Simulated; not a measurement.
# An interface of W on Si

The task, for Si: build the interface, and read its line-up and energy.


Computed with an electronic-structure code (DFT PBE, scalar-relativistic, plane waves, PAW, unless a step's input says otherwise).

3 further runs of the same task are left out: 3 set aside as unsound or not needed.

## 1. The system as given

Symmetry: Fd-3m, No. 227, cubic system. The conventional cell has a = 5.470 Å, b = 5.470 Å, c = 5.470 Å, α = 90.00°, β = 90.00°, γ = 90.00°. Around Si (site symmetry -43m) lie 4 Si at 2.37 Å.

Structure file:

```cif
data_structure
_symmetry_space_group_name_H-M 'P 1'
_symmetry_Int_Tables_number 1
_cell_length_a 3.8677
_cell_length_b 3.8677
_cell_length_c 3.8677
_cell_angle_alpha 60.000
_cell_angle_beta 60.000
_cell_angle_gamma 60.000
_cell_volume 40.91
loop_
_atom_site_label
_atom_site_type_symbol
_atom_site_fract_x
_atom_site_fract_y
_atom_site_fract_z
_atom_site_occupancy
Si1 Si 0.50000 0.50000 0.50000 1
Si2 Si 0.75000 0.75000 0.75000 1
```

This cell was relaxed beforehand with the same method: volume 20.46 Å³/atom, gap on the mesh 0.62 eV.

## 2. The interface cell

18 atoms of W (110) lie on 18 atoms of Si (100), with vacuum above and below. The planes that meet are Si and W. The film is shifted by (0.5, 0.5) of the plane's vectors.

The stack as built. Layers, bottom to top:

```tsv
plane	atoms per cell	height over the lowest (Å)
1	Si3	0.00
2	Si3	1.37
3	Si3	2.73
4	Si3	4.10
5	Si3	5.47
6	Si3	6.84
7	W6	9.24
8	W6	11.45
9	W6	13.66
```

## 3. The interface relaxed

input.yaml

```yaml
crystal:
  lattice:
    - [5.469762429, 0.0, 0.0]
    - [-2.7348812145, 8.2046436436, 0.0]
    - [0.0, 0.0, 28.6582104963]
  atoms:
    - { symbol: Si, position: [0.3333333333, 0.1666666667, 0.2617051055] }
    - { symbol: Si, position: [0.0, 0.5, 0.2617051055] }
    - { symbol: Si, position: [0.6666666667, 0.8333333333, 0.2617051055] }
    - { symbol: Si, position: [0.6666666667, 0.3333333333, 0.3094205972] }
    - { symbol: Si, position: [0.3333333333, 0.6666666667, 0.3094205972] }
    - { symbol: Si, position: [0.0, 0.0, 0.3094205972] }
    - { symbol: Si, position: [0.8333333333, 0.1666666667, 0.357136089] }
    - { symbol: Si, position: [0.5, 0.5, 0.357136089] }
    - { symbol: Si, position: [0.1666666667, 0.8333333333, 0.357136089] }
    - { symbol: Si, position: [0.1666666667, 0.3333333333, 0.4048515808] }
    - { symbol: Si, position: [0.8333333333, 0.6666666667, 0.4048515808] }
    - { symbol: Si, position: [0.5, 0.0, 0.4048515808] }
    - { symbol: Si, position: [0.3333333333, 0.1666666667, 0.4525670726] }
    - { symbol: Si, position: [0.0, 0.5, 0.4525670726] }
    - { symbol: Si, position: [0.6666666667, 0.8333333333, 0.4525670726] }
    - { symbol: Si, position: [0.6666666667, 0.3333333333, 0.5002825643] }
    - { symbol: Si, position: [0.3333333333, 0.6666666667, 0.5002825643] }
    - { symbol: Si, position: [0.0, 0.0, 0.5002825643] }
    - { symbol: W, position: [0.5, 0.5, 0.5840281981] }
    - { symbol: W, position: [0.5, 0.8333333333, 0.5840281981] }
    - { symbol: W, position: [0.5, 0.1666666667, 0.5840281981] }
    - { symbol: W, position: [0.0, 0.5, 0.5840281981] }
    - { symbol: W, position: [0.0, 0.8333333333, 0.5840281981] }
    - { symbol: W, position: [0.0, 0.1666666667, 0.5840281981] }
    - { symbol: W, position: [0.2498144486, 0.3334307793, 0.6611615463] }
    - { symbol: W, position: [0.2498144486, 0.6667641127, 0.6611615463] }
    - { symbol: W, position: [0.2498144486, 9.7446e-05, 0.6611615463] }
    - { symbol: W, position: [0.7498144486, 0.3334307793, 0.6611615463] }
    - { symbol: W, position: [0.7498144486, 0.6667641127, 0.6611615463] }
    - { symbol: W, position: [0.7498144486, 9.7446e-05, 0.6611615463] }
    - { symbol: W, position: [0.9996288972, 0.1668615587, 0.7382948945] }
    - { symbol: W, position: [0.9996288972, 0.500194892, 0.7382948945] }
    - { symbol: W, position: [0.9996288972, 0.8335282253, 0.7382948945] }
    - { symbol: W, position: [0.4996288972, 0.1668615587, 0.7382948945] }
    - { symbol: W, position: [0.4996288972, 0.500194892, 0.7382948945] }
    - { symbol: W, position: [0.4996288972, 0.8335282253, 0.7382948945] }
basis:
  ecutwfc: 420
kpoints:
  mp_grid: { grid: [7, 5, 1] }
hamiltonian:
  xc: pbe
scf:
  occupations: { method: gaussian, width: 0.1 }
output:
  forces: true
  eigenvalues: true
  populations: true
  write_density: true
  write_potential: true
  elf: true
  volumetric_format: npy
relax:
  adjacent_minimum: "off"
  f_tol: 0.03
  max_steps: 70
efield:
  axis: 3
  dipole_correction: true
  ramp_width: 0.04
```

The run is started by

```bash
$ dft run input.yaml --threads 8 --pin off --max-ram 20480MiB --backend cpu --events-out ev --progress --plain --runs-dir out
```

Standard output:

```text
Warning: RAYON_NUM_THREADS=8 ignored (pool sized by the plan → 8); use --threads N
Engine: dft, x86_64-unknown-linux-gnu
Pseudopotentials: kind: paw
Pseudopotential: Si, paw, valence charge 4, recommended cutoff 420 eV (normal), Si.paw
Pseudopotential: W, paw, valence charge 14, recommended cutoff 420 eV (normal), W.paw
Functional definition: PBE
  parameter kappa = 0.804
  parameter beta = 0.06672455060314922
  exchange = pbe_x(kappa = kappa, mu = beta*pi^2/3)
  correlation = pbe_c(beta = beta)
Crystal: 36 atoms, lattice volume = 1286.107 Å³
Basis set: ecut = 420 eV, 25149 PW (Γ), exchange–correlation on 80×120×384 points (8 copies of the dense FFT grid, shifted against one another)
Bands: 198, of which v1, the nominal top of the filled ones, is band 162 counted from 1 (161 counted from 0)
Symmetry: 1 space group operations
Space group: P1 (ITA 1), of the structure as read, at distance tolerance 1.1e-4 Å
k-points: 18 of 35 (time reversal used)
Non-local potential: Si, projectors of the file, l = 0: 2, l = 1: 2, l = 2: 2
Non-local potential: W, projectors of the file, l = 0: 3, l = 1: 2, l = 2: 2, l = 3: 1
PAW form: soft (Blöchl's): semilocal exchange-correlation on the pseudo side does not see the compensation charge
PAW one-centre angular grid: Si, 110 points (default); XC on 64 Gauss nodes
PAW one-centre angular grid: W, 590 points (default); XC on 64 Gauss nodes
Initial density: superposition of atomic densities (neutral atoms: chi_scale 0, normalization atom), corrected by the library's trained network
Initial wavefunctions: pseudopotential atomic-orbital guess
Functional: x = pbe(κ = 0.804, μ = 0.2195149727645171), c = pbe(β = 0.06672455060314922)
SCF iter   1: F=—  HF=-198348.331126 eV  |F-HF|=—  |Δ(HF+E_count)|=         —  Δρ=7.52e-3  dr2=1.33e1  ethr=1.77e-3  p=0.032 e·Å  D=4.55e-3 V/Å  ΔV_dip=-0.13 eV  dr2_dipole=7.67e0  V_vac-E_F(+/−)=5.19/5.32 eV  ⟨swp⟩=8.6  Hψ=17146  notcnv=0
efield: sawtooth ramp at fractional position 0.9800 (placed from the atoms, in the widest stretch of the axis that holds none; the zero of the levels goes with the place), width 0.0400; the density the first Hamiltonian is built on has a dipole p = 0.032 e·Å; the dipole correction subtracts the counter field D = 4.55e-3 V/Å, which shifts the + side's vacuum level by -0.13 eV against the − side's; the planar-averaged density in the ramp window peaks in size at 3.1e-5 e/Å³
preconditioner: auto → LDOS  [metal: Δε(μ)=0.009 eV  Ē_g=5.073 eV  σ=0.100 eV  W_gap=0.05  n_scr=202 (ndim 8)  ℏωp=13.9 eV  f_vac=0.397  D(μ)=25.85/eV (n_scr^D=156)  β→1.0]
SCF iter   2: F=—  HF=-198348.046374 eV  |F-HF|=—  |Δ(HF+E_count)|=   2.85e-1  Δρ=2.91e-3  dr2=3.49e-1  ethr=1.77e-3  p=0.145 e·Å  D=2.04e-2 V/Å  ΔV_dip=-0.59 eV  dr2_dipole=1.72e-2  V_vac-E_F(+/−)=4.86/5.44 eV  ⟨swp⟩=2.0  Hψ=4221  notcnv=0  defer=275
SCF iter   3: F=—  HF=-198348.028928 eV  |F-HF|=—  |Δ(HF+E_count)|=   1.74e-2  Δρ=1.07e-3  dr2=4.76e-2  ethr=1.08e-4  p=0.152 e·Å  D=2.13e-2 V/Å  ΔV_dip=-0.61 eV  dr2_dipole=2.19e-3  V_vac-E_F(+/−)=4.85/5.46 eV  ⟨swp⟩=2.2  Hψ=4850  notcnv=0  defer=424
SCF iter   4: F=—  HF=-198348.025297 eV  |F-HF|=—  |Δ(HF+E_count)|=   3.63e-3  Δρ=2.48e-4  dr2=1.81e-3  ethr=1.47e-5  p=0.155 e·Å  D=2.18e-2 V/Å  ΔV_dip=-0.62 eV  dr2_dipole=5.06e-5  V_vac-E_F(+/−)=4.84/5.47 eV  ⟨swp⟩=2.1  Hψ=4436  notcnv=0  defer=424
SCF iter   5: F=—  HF=-198348.025163 eV  |F-HF|=—  |Δ(HF+E_count)|=   1.33e-4  Δρ=8.01e-5  dr2=3.22e-4  ethr=5.60e-7  p=0.157 e·Å  D=2.21e-2 V/Å  ΔV_dip=-0.63 eV  dr2_dipole=9.76e-6  V_vac-E_F(+/−)=4.84/5.47 eV  ⟨swp⟩=2.7  Hψ=7266  notcnv=0  defer=255
SCF iter   6: F=—  HF=-198348.025173 eV  |F-HF|=—  |Δ(HF+E_count)|=   9.49e-6  Δρ=2.65e-5  dr2=6.48e-5  ethr=9.92e-8  p=0.158 e·Å  D=2.22e-2 V/Å  ΔV_dip=-0.64 eV  dr2_dipole=1.14e-5  V_vac-E_F(+/−)=4.83/5.47 eV  ⟨swp⟩=2.0  Hψ=4346  notcnv=0  defer=255
[... 73 lines left out ...]
  atom  34  W     -0.00031291     0.00048970     0.00060499
  atom  35  W     -0.00016415     0.00012492    -0.00119573
  atom  36  W     -0.00084206     0.00076981     0.00011143
  max |Σ_I F_I| component: 1.74e-5 eV/Å
--- Band table (eV; the first three rows and the last of 18) ---
[... 4 lines left out ...]
--- Relaxed structure (30 steps of the walk, 27 accepted, 0 SCFs on fresh bases) ---
  F+E_penalty+E_count = -198352.41518886 eV   max|allowed force component| = 7.322e-3 eV/Å
  atoms:
    - { symbol: Si, position: [0.25526982579467855, 0.2697149347139416, 0.3000051176212628] }
    - { symbol: Si, position: [0.057103060475401174, 0.4634234919266467, 0.2742107238698048] }
    - { symbol: Si, position: [0.7721749601229619, 0.7694160168628996, 0.2876804383554095] }
    - { symbol: Si, position: [0.6901377709336269, 0.3448607825666945, 0.32449060227152415] }
    - { symbol: Si, position: [0.3522623342600304, 0.6663809085512244, 0.32319067114559985] }
    - { symbol: Si, position: [-0.058044767441009296, 0.022407215021901572, 0.3233359660718823] }
    - { symbol: Si, position: [0.7705870684753817, 0.16084405036348687, 0.3795378085999692] }
    - { symbol: Si, position: [0.4755729254444275, 0.4875461610410322, 0.3743398603713353] }
    - { symbol: Si, position: [0.1246784942787405, 0.8282522357186064, 0.3594828551468228] }
    - { symbol: Si, position: [0.14858029666896755, 0.3119350251363938, 0.42424760203814477] }
    - { symbol: Si, position: [0.838485819271751, 0.6630847947316341, 0.4135281625376742] }
    - { symbol: Si, position: [0.39779779331635134, -0.01010100963423482, 0.4199943383528865] }
    - { symbol: Si, position: [0.2630146039197815, 0.13878936206869846, 0.4845585029044712] }
    - { symbol: Si, position: [0.005797247547772194, 0.5050334929756093, 0.4632367646196943] }
    - { symbol: Si, position: [0.6088009938090584, 0.8162843227998267, 0.45082157679634727] }
    - { symbol: Si, position: [0.635404659950913, 0.38823113771124307, 0.503101201688073] }
    - { symbol: Si, position: [0.3778967254944734, 0.6302487562050507, 0.5064968511651878] }
    - { symbol: Si, position: [-0.2153025272069089, 0.004717071306569134, 0.508194643370381] }
    - { symbol: W, position: [0.523642853886994, 0.5038892758150296, 0.5745405657945881] }
    - { symbol: W, position: [0.5226760592585197, 0.8326617790317556, 0.5732184517599161] }
    - { symbol: W, position: [0.5306350139756149, 0.1652096769675481, 0.5656889028328715] }
    - { symbol: W, position: [0.02074641840809363, 0.5050945520288889, 0.5687154962224272] }
    - { symbol: W, position: [0.026776628110625977, 0.8342387728937922, 0.5719972900715069] }
    - { symbol: W, position: [0.042463376613086155, 0.1710485004230995, 0.5702987275573951] }
    - { symbol: W, position: [0.27660484559932597, 0.3338008222136581, 0.6481205477869817] }
    - { symbol: W, position: [0.27529415320018996, 0.6673288642335278, 0.6485702064111544] }
    - { symbol: W, position: [0.27581583094054496, 0.0010938896402944423, 0.6466238790093347] }
    - { symbol: W, position: [0.7758895616158538, 0.33326410068494144, 0.6466537975999881] }
    - { symbol: W, position: [0.7818350396251166, 0.6718948808143862, 0.6481255629041694] }
    - { symbol: W, position: [0.7781513599566325, 0.006083223702600073, 0.6478199703199635] }
    - { symbol: W, position: [1.0270591520370451, 0.1695304381826367, 0.7215016468302082] }
    - { symbol: W, position: [1.0235772174520532, 0.49873558299231224, 0.7211944868502671] }
    - { symbol: W, position: [1.032331977959009, 0.840233591664705, 0.7210798908603406] }
    - { symbol: W, position: [0.5290433937847197, 0.1702502685926144, 0.7214211149889247] }
    - { symbol: W, position: [0.5245728587906162, 0.4987154881449114, 0.7214260144170761] }
    - { symbol: W, position: [0.5293270484695587, 0.8376115699060719, 0.7213466224564115] }
--- Löwdin populations: 36 sites ---
  site symbol       q [e]
     0     Si      3.8313
     1     Si      4.0637
     2     Si      3.9559
     3     Si      3.9385
     4     Si      3.9465
     5     Si      3.9463
     6     Si      3.9765
     7     Si      3.9425
     8     Si      3.9821
     9     Si      3.9607
    10     Si      3.9369
    11     Si      3.9320
    12     Si      4.0086
    13     Si      3.9591
    14     Si      3.8869
    15     Si      4.0686
    16     Si      4.1056
    17     Si      4.1899
    18      W     13.8788
    19      W     13.8532
    20      W     13.8363
    21      W     13.7768
    22      W     13.7569
    23      W     13.8432
    24      W     13.8134
    25      W     13.7731
    26      W     13.7730
    27      W     13.7807
    28      W     13.7940
    29      W     13.7803
    30      W     13.8975
    31      W     13.9048
    32      W     13.9096
    33      W     13.8886
    34      W     13.9144
    35      W     13.9199
  spilling = 0.010104 (of n_electrons = 324.000000)
```

Run time: 27 min. Hardware: 8 threads of Intel Xeon 6975P-C (Granite Rapids), shared host; peak memory 9.6 GiB.

The steps of the relaxation:

| step | energy from step 1 (eV/cell) | largest force component (eV/Å) |
| --- | --- | --- |
| 1 | 0.0000 | 2.0081 |
| 2 | -1.3198 | 0.9869 |
| 3 | -2.0924 | 0.3541 |
| 4 | -2.3811 | 0.4842 |
| 5 | -2.4833 | 0.3527 |
| 6 | -2.6529 | 0.4276 |
| 7 | -2.9264 | 0.5148 |
| 8 | -3.2233 | 0.5286 |
| 9 | -3.4807 | 0.4442 |
| 10 | -3.7005 | 0.4563 |
| 11 | -3.8597 | 0.2753 |
| 12 | -3.9120 | 0.2351 |
| 13 | -3.9305 | 0.0791 |
| 14 | -3.9468 | 0.1325 |
| 15 | -3.9974 | 0.2035 |
| 16 | -4.0298 | 0.2458 |
| 17 | -4.0951 | 0.1393 |
| 18 | -4.1434 | 0.2570 |
| 19 | -4.1730 | 0.2741 |
| 20 | -4.2100 | 0.2481 |
| 21 | -4.2768 | 0.2734 |
| 22 | -4.3377 | 0.2138 |
| 23 | -4.3613 | 0.2455 |
| 24 | -4.3789 | 0.0990 |
| 25 | -4.1882 | 0.8219 |
| 26 | -4.3870 | 0.0989 |
| 27 | -4.3313 | 0.4170 |
| 28 | -4.3892 | 0.0401 |
| 29 | -4.3856 | 0.0680 |
| 30 | -4.3900 | 0.0073 |

Step 1 is the start. Steps 25, 27, 29 were tried and not accepted.

A dipole layer in the vacuum cancels the field that periodic copies would set up if the slab's two faces differ.

From the log: work function 4.70 eV (top face), 4.65 eV (bottom face); dipole along +c -0.011 e·Å per cell.

Plane-averaged electrostatic potential energy of an electron across the slab, counted from the Fermi level:

(z (Å), V (eV)): (2.09, 4.65), (2.69, 4.65), (2.99, 4.65), (3.58, 4.65), (4.18, 4.65), (4.48, 4.65), (5.07, 4.64), (5.67, 4.61), (5.97, 4.55), (6.57, 4.16), (7.16, 2.44), (7.46, 0.43), (8.06, -4.18), (8.66, -6.54), (8.96, -7.70), (9.55, -6.28), (10.15, -3.98), (10.45, -4.96), (11.05, -4.45), (11.64, -5.22), (11.94, -6.44), (12.54, -5.35), (13.14, -4.43), (13.43, -4.63), (14.03, -6.57), (14.63, -6.39), (15.22, -2.71), (15.52, -5.64), (16.12, -18.84), (16.72, -16.56), (17.02, -9.33), (17.61, -3.73), (18.21, -17.20), (18.51, -21.00), (19.11, -12.55), (19.70, -3.97), (20.00, -9.09), (20.60, -20.38), (21.20, -12.58), (21.49, -4.76), (22.09, 2.47), (22.69, 4.17), (22.99, 4.44), (23.58, 4.64), (24.18, 4.69), (24.48, 4.69), (25.08, 4.70), (25.67, 4.70), (25.97, 4.70), (26.57, 4.70)

Per atom:

```tsv
atom	Löwdin electrons
Si1	3.83
Si2	4.06
Si3	3.96
Si4	3.94
Si5	3.95
Si6	3.95
Si7	3.98
Si8	3.94
Si9	3.98
Si10	3.96
Si11	3.94
Si12	3.93
Si13	4.01
Si14	3.96
Si15	3.89
Si16	4.07
Si17	4.11
Si18	4.19
W19	13.88
W20	13.85
W21	13.84
W22	13.78
W23	13.76
W24	13.84
W25	13.81
W26	13.77
W27	13.77
W28	13.78
W29	13.79
W30	13.78
W31	13.90
W32	13.90
W33	13.91
W34	13.89
W35	13.91
W36	13.92
```

The Löwdin counts miss 3.27 of the 324 electrons, which the atomic orbitals do not span, so they are no charges.

Density in a lattice plane of the grid's cell (edges 8.65 and 28.66 Å, at 0.032 of the third edge), which holds Si and W.

Values in e/Å³, 12 rows by 6 columns:
```
0.00 0.00 0.00 0.00 0.00 0.00
0.00 0.00 0.00 0.00 0.00 0.00
0.19 1.49 0.20 1.46 0.17 1.39
0.34 0.30 0.34 0.30 0.36 0.31
0.31 5.29 0.30 5.16 0.34 5.27
0.22 0.22 0.06 0.33 0.08 0.03
0.03 0.22 0.37 0.16 0.28 0.14
0.37 0.28 0.09 0.09 0.12 0.39
0.02 0.02 0.16 0.40 0.04 0.04
0.00 0.00 0.00 0.00 0.00 0.00
0.00 0.00 0.00 0.00 0.00 0.00
0.00 0.00 0.00 0.00 0.00 0.00
```
Columns run along the first of these edges and rows up along the second, over one cell in 6 and 12 even steps from the bottom left corner. Atoms in the plane (fractional): Si at (0.46, 0.27), Si at (0.51, 0.46), W at (0.51, 0.57), W at (0.83, 0.57), W at (0.17, 0.57), W at (0.17, 0.72), W at (0.50, 0.72), W at (0.84, 0.72).

ELF in the same plane.

Ten even steps from '0' (0.00) to '9' (0.95):
```
00000000
00000000
00000000
10010100
54236324
45326226
33234333
43234324
46337336
57116401
13593930
03941494
75100158
59555233
11399445
00078100
00000000
00000000
00000000
00000000
```
Columns run along the first of these edges and rows up along the second, over one cell in 8 and 20 even steps from the bottom left corner. Atoms in the plane (fractional): Si at (0.46, 0.27), Si at (0.51, 0.46), W at (0.51, 0.57), W at (0.83, 0.57), W at (0.17, 0.57), W at (0.17, 0.72), W at (0.50, 0.72), W at (0.84, 0.72).

Both are smooth fields of the valence electrons: close to the nuclei they are not physical.

Outside the cores ELF peaks at 0.98 beside Si, off the lines to its neighbours, 1.0 Å from Si; 0.95 on the Si–Si line, 1.1 Å from Si; 0.78 on the Si–W line, 0.9 Å from Si.

(Part 1 of 2 ends here.)
